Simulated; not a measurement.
# Orthosilicic acid (SiH4O4): a spread of methods and bases, part 2 of 2

Gaussian basis; the settings change from run to run.

## (7) wB97X-V/x2c-TZVPPall

Set apart from the defaults: a grid of angular degree 23, a point charge of 2.00 e beside it, relativity set to none, the search for lower states set to light.

in.yaml

```yaml
crystal:
  periodic: [false, false, false]
  atoms:
    - {symbol: O, position_ang: [-0.969063, 0.776327, -1.057561]}
    - {symbol: Si, position_ang: [-0.000026, -0.000002, -0.000043]}
    - {symbol: O, position_ang: [1.527557, 0.433665, -0.372193]}
    - {symbol: O, position_ang: [-0.043146, -1.629307, -0.059865]}
    - {symbol: O, position_ang: [-0.515439, 0.419344, 1.489445]}
    - {symbol: H, position_ang: [-0.639600, 0.869499, -1.952410]}
    - {symbol: H, position_ang: [2.226326, -0.134855, -0.045880]}
    - {symbol: H, position_ang: [-0.768247, -2.056200, 0.398349]}
    - {symbol: H, position_ang: [-0.818362, 1.321538, 1.600168]}
basis:
  gaussian: {orbitals: x2c-TZVPPall, final_grid: {core_spheres: 8, valence_spheres: 7, degree: 23}, point_charges: [{charge: 2.00, position_ang: [6.850, -0.150, 0.936]}]}
hamiltonian: {xc: {name: wB97X-V}, pseudopotentials: {relativity: none}}
scf: {lower_state_search: light}
```

Command:

```console
$ dft run in.yaml --threads 2 --pin off --events-out ev --progress --plain --max-ram 32768MiB --backend cpu
```

What it wrote, shortened:

```text
Functional definition: wB97X-V
  name "wB97X-V"
  cite "Mardirossian & Head-Gordon, Phys. Chem. Chem. Phys. 16, 9904 (2014) doi:10.1039/C3CP54374A"
  cite "Becke, J. Chem. Phys. 107, 8554 (1997) doi:10.1063/1.475007"
  cite "Vydrov & Van Voorhis, J. Chem. Phys. 133, 244103 (2010) doi:10.1063/1.3521275"
[...]
      + integral(e_c_pw_opposite_spin*poly(b97_u_opposite, cos0, cos1)) + vv10(b, c)
1142 factors; their error is unknown
244 factors; integrals over basis functions are off by at most 6.5e-6 eV
[...]
mean field -16134.42202745 eV, -592.9290732047 hartree, gradient 7.1e-5 eV, S^2 0.000000; 0 other end points of the search recorded, 0 dependent functions left out
reference -16134.42202585 eV, -592.9290731461 hartree; 25, 25 occupied and 197, 197 virtual orbitals, 1142 factors
WARN: the results are in doubt because the basis set is contracted for relativity, which is off
Total energy: -16134.42202585 eV, -592.9290731461 hartree
In doubt: the basis set is contracted for relativity, which is off
```

It took 6.5 s on 2 threads, shared host.

## (8) LC-wPBE/def2-SVP

Set apart from the defaults: unrestricted orbitals, coordinates scaled by 0.96.

in.yaml

```yaml
crystal:
  periodic: [false, false, false]
  atoms:
    - {symbol: O, position_ang: [-0.930300, 0.745273, -1.015258]}
    - {symbol: Si, position_ang: [-0.000025, -0.000002, -0.000041]}
    - {symbol: O, position_ang: [1.466455, 0.416319, -0.357306]}
    - {symbol: O, position_ang: [-0.041420, -1.564135, -0.057470]}
    - {symbol: O, position_ang: [-0.494822, 0.402571, 1.429868]}
    - {symbol: H, position_ang: [-0.614016, 0.834719, -1.874314]}
    - {symbol: H, position_ang: [2.137273, -0.129461, -0.044045]}
    - {symbol: H, position_ang: [-0.737517, -1.973952, 0.382415]}
    - {symbol: H, position_ang: [-0.785628, 1.268677, 1.536161]}
basis:
  gaussian: {orbitals: def2-SVP}
magnetization: {spin_polarized: true, initial_magnetization: 0}
hamiltonian: {xc: {name: LC-wPBE}}
output: {forces: true}
```

Same command.

What it wrote, shortened:

```text
Functional definition: LC-wPBE
  name "LC-wPBE"
  cite "Vydrov & Scuseria, J. Chem. Phys. 125, 234109 (2006) doi:10.1063/1.2409292"
  cite "Heyd & Scuseria, J. Chem. Phys. 120, 7274 (2004) doi:10.1063/1.1668634"
  cite "Ernzerhof & Perdew, J. Chem. Phys. 109, 3313 (1998) doi:10.1063/1.476928"
  cite "Perdew, Burke & Ernzerhof, Phys. Rev. Lett. 77, 3865 (1996) doi:10.1103/PhysRevLett.77.3865"
  parent pbe
[...]
1000 factors; their error is unknown
298 factors; integrals over basis functions are off by at most 9.1e-6 eV
[...]
mean field -16119.34226646 eV, -592.3749022098 hartree, gradient 5.6e-5 eV, S^2 0.000000; 0 other end points of the search recorded, 0 dependent functions left out
[...]
reference -16119.34226647 eV, -592.3749022100 hartree; 25, 25 occupied and 69, 69 virtual orbitals, 1000 factors
Total energy: -16119.34226647 eV, -592.3749022100 hartree
Atom 0 at    -0.930300     0.745273    -1.015258 Å, force    -2.877878     1.378283    -0.066869 eV/Å
Atom 1 at    -0.000025    -0.000002    -0.000041 Å, force     0.000144    -0.000024    -0.000014 eV/Å
Atom 2 at     1.466455     0.416319    -0.357306 Å, force     1.532844     2.332422    -1.547876 eV/Å
Atom 3 at    -0.041420    -1.564135    -0.057470 Å, force     1.655132    -2.408071    -1.283702 eV/Å
Atom 4 at    -0.494822     0.402571     1.429868 Å, force    -0.310347    -1.302424     2.897111 eV/Å
Atom 5 at    -0.614016     0.834719    -1.874314 Å, force     0.716309     0.369659    -2.486402 eV/Å
Atom 6 at     2.137273    -0.129461    -0.044045 Å, force     2.049286    -1.421007     0.783922 eV/Å
Atom 7 at    -0.737517    -1.973952     0.382415 Å, force    -1.888443    -1.357966     1.193472 eV/Å
Atom 8 at    -0.785628     1.268677     1.536161 Å, force    -0.877047     2.409127     0.510360 eV/Å
Dipole moment:     0.000064    -0.000026     0.000138 e Å
```

Run time: 3.6 s. Hardware: 2 threads, shared host.

Largest force 3.192 eV/Å, dipole 0.00 D, ⟨S²⟩ 0.000.

## (9) BCCD(T)/aug-cc-pVTZ

Options: 1 DIIS vectors, high accuracy.

in.yaml

```yaml
crystal:
  periodic: [false, false, false]
  atoms:
    - {symbol: O, position_ang: [-0.969063, 0.776327, -1.057561]}
    - {symbol: Si, position_ang: [-0.000026, -0.000002, -0.000043]}
    - {symbol: O, position_ang: [1.527557, 0.433665, -0.372193]}
    - {symbol: O, position_ang: [-0.043146, -1.629307, -0.059865]}
    - {symbol: O, position_ang: [-0.515439, 0.419344, 1.489445]}
    - {symbol: H, position_ang: [-0.639600, 0.869499, -1.952410]}
    - {symbol: H, position_ang: [2.226326, -0.134855, -0.045880]}
    - {symbol: H, position_ang: [-0.768247, -2.056200, 0.398349]}
    - {symbol: H, position_ang: [-0.818362, 1.321538, 1.600168]}
basis:
  gaussian: {orbitals: aug-cc-pVTZ}
hamiltonian: {xc: {name: HF}}
correlation: {method: bccd_t, diis_vectors: 1}
accuracy: high
```

Command:

```console
$ dft run in.yaml --threads 2 --pin off --events-out ev --progress --plain --max-ram 32768MiB --backend cuda --devices 0, --max-vram 18GiB
```

What it wrote, shortened:

```text
Functional definition: HF
  name "HF"
  cite "Fock, Z. Phys. 61, 126 (1930) doi:10.1007/BF01340294"
  parent pbe
[...]
5051 factors; integrals over basis functions are off by at most 3.6e-9 eV
[...]
mean field -16084.44747814 eV, -591.0925423916 hartree, gradient 1.5e-8 eV, S^2 0.000000; 0 other end points of the search recorded, 0 dependent functions left out
9 core orbitals not correlated: weight in the atoms' cores, before any rotation towards them, 1.000 or more for the frozen orbitals, at most 0.000 for the correlated occupied ones
reference -16084.44747814 eV, -591.0925423916 hartree; 16, 16 occupied and 301, 301 virtual orbitals, 5051 factors
second order -30.00156813 eV of doubles, -0.00000000 eV of singles
cycle   1  -29.53174239 eV  change    4.7e-1 eV  update   1.0e-1
[...]
cycle  25  -30.17125415 eV  change   2.5e-10 eV  update   3.6e-9
perturbative correction -1.17031340 eV, -0.0430082241 hartree
Total energy: -16115.78904568 eV, -592.2443237547 hartree
```

It took 46 s on 1 × H100 (card shared with other runs) with 2 threads, shared host; peak host memory 2.8 GiB.

## (10) BHLYP/6-31G*

Options: charge +1, multiplicity 2, coordinates scaled by 1.12.

in.yaml

```yaml
crystal:
  periodic: [false, false, false]
  atoms:
    - {symbol: O, position_ang: [-1.085350, 0.869486, -1.184468]}
    - {symbol: Si, position_ang: [-0.000029, -0.000002, -0.000048]}
    - {symbol: O, position_ang: [1.710864, 0.485705, -0.416856]}
    - {symbol: O, position_ang: [-0.048323, -1.824824, -0.067049]}
    - {symbol: O, position_ang: [-0.577292, 0.469666, 1.668179]}
    - {symbol: H, position_ang: [-0.716352, 0.973839, -2.186699]}
    - {symbol: H, position_ang: [2.493485, -0.151037, -0.051386]}
    - {symbol: H, position_ang: [-0.860437, -2.302944, 0.446151]}
    - {symbol: H, position_ang: [-0.916565, 1.480123, 1.792188]}
basis:
  gaussian: {orbitals: "6-31G*"}
total_charge: 1
magnetization: {spin_polarized: true, initial_magnetization: 1}
hamiltonian: {xc: {name: BHLYP}}
output: {forces: true}
```

Command:

```console
$ dft run in.yaml --threads 2 --pin off --events-out ev --progress --plain --max-ram 32768MiB --backend cpu
```

What it wrote, shortened:

```text
Functional definition: BHLYP
  name "BHLYP"
  cite "Becke, J. Chem. Phys. 98, 1372 (1993) doi:10.1063/1.464304"
  cite "Becke, Phys. Rev. A 38, 3098 (1988) doi:10.1103/PhysRevA.38.3098"
  cite "Lee, Yang & Parr, Phys. Rev. B 37, 785 (1988) doi:10.1103/PhysRevB.37.785"
[...]
793 factors; integrals over basis functions are off by at most 1.4e-3 eV
[...]
mean field -16116.71538767 eV, -592.2783661949 hartree, gradient 6.1e-6 eV, S^2 0.794785; 6 other end points of the search recorded, 0 dependent functions left out
[...]
reference -16116.71553491 eV, -592.2783716059 hartree; 25, 24 occupied and 62, 63 virtual orbitals, 793 factors
Total energy: -16116.71553491 eV, -592.2783716059 hartree
Atom 0 at    -1.085350     0.869486    -1.184468 Å, force     2.780897    -1.750027    -1.547606 eV/Å
Atom 1 at    -0.000029    -0.000002    -0.000048 Å, force     2.519894     2.127153     2.781566 eV/Å
Atom 2 at     1.710864     0.485705    -0.416856 Å, force    -2.166142    -3.578301     2.029306 eV/Å
Atom 3 at    -0.048323    -1.824824    -0.067049 Å, force    -3.053801     1.516350     1.246125 eV/Å
Atom 4 at    -0.577292     0.469666     1.668179 Å, force     0.157285     1.884560    -4.246709 eV/Å
Atom 5 at    -0.716352     0.973839    -2.186699 Å, force    -1.066774    -0.284205     3.203465 eV/Å
Atom 6 at     2.493485    -0.151037    -0.051386 Å, force    -3.105022     2.241804    -1.232978 eV/Å
Atom 7 at    -0.860437    -2.302944     0.446151 Å, force     2.587806     1.567307    -1.523824 eV/Å
Atom 8 at    -0.916565     1.480123     1.792188 Å, force     1.345857    -3.724640    -0.709344 eV/Å
Dipole moment:    -0.333665    -0.281805    -0.368266 e Å
```

Run time: 15 s. Hardware: 2 threads, shared host.

Largest force 4.649 eV/Å, ⟨S²⟩ 0.795.

## (11) All runs side by side

```tsv
level	charge	multiplicity	geometry	functions	energy (eV)	time
PBE/x2c-TZVPPall	0	1	relaxed	222	-16150.683	4.7 s
wB97X/cc-pVTZ-DK	0	1	relaxed, point charge	210	-16160.431	14 s
B3LYP5/cc-pVDZ	0	1	relaxed	94	-16131.116	8.5 s
B2GP-PLYP/def2-TZVPP	1	2	shaken	222	-16114.763	42 s
BHLYP/aug-cc-pVTZ	-1	2	shaken	326	-16134.552	51 s
wB97X-V/x2c-TZVPPall	0	1	relaxed, point charge	222	-16134.422	6.5 s
LC-wPBE/def2-SVP	0	1	scaled	94	-16119.342	3.6 s
BCCD(T)/aug-cc-pVTZ	0	1	relaxed	326	-16115.789	46 s
BHLYP/6-31G*	1	2	scaled	87	-16116.716	15 s
```

## (12) Results

This closing draws on all 2 parts.

| quantity | value |
| --- | --- |
| runs | 9 |
| quickest | LC-wPBE/def2-SVP, 3.6 s |
| slowest | BHLYP/aug-cc-pVTZ, 51 s |
| spread of total energies, same state and geometry | 34.9 eV |
| dipole, same state and geometry | 0.00 to 0.00 D |

Run time spans a factor of 14, from LC-wPBE/def2-SVP to BHLYP/aug-cc-pVTZ. The jobs differ in tasks and options as well as level. Total energies at one charge and spin differ by 35 eV between levels, so only differences within one level mean anything. Some of these runs are scalar-relativistic and others not, which shifts the totals of all-electron atoms past neon by eV; core potentials, where a basis has them, take the core out of the total altogether. At the PBE0-D4/def2-TZVP geometry and in the same state, runs without warnings or point charges leave forces up to 1.24 eV/Å (B3LYP5/cc-pVDZ), against 3.2 eV/Å where the atoms were moved.

Hardware used for the timed runs behind this: 2 threads (processor not recorded), plus one NVIDIA H100 GPU for one of the runs. Some GPUs were shared, and the program was a development build.
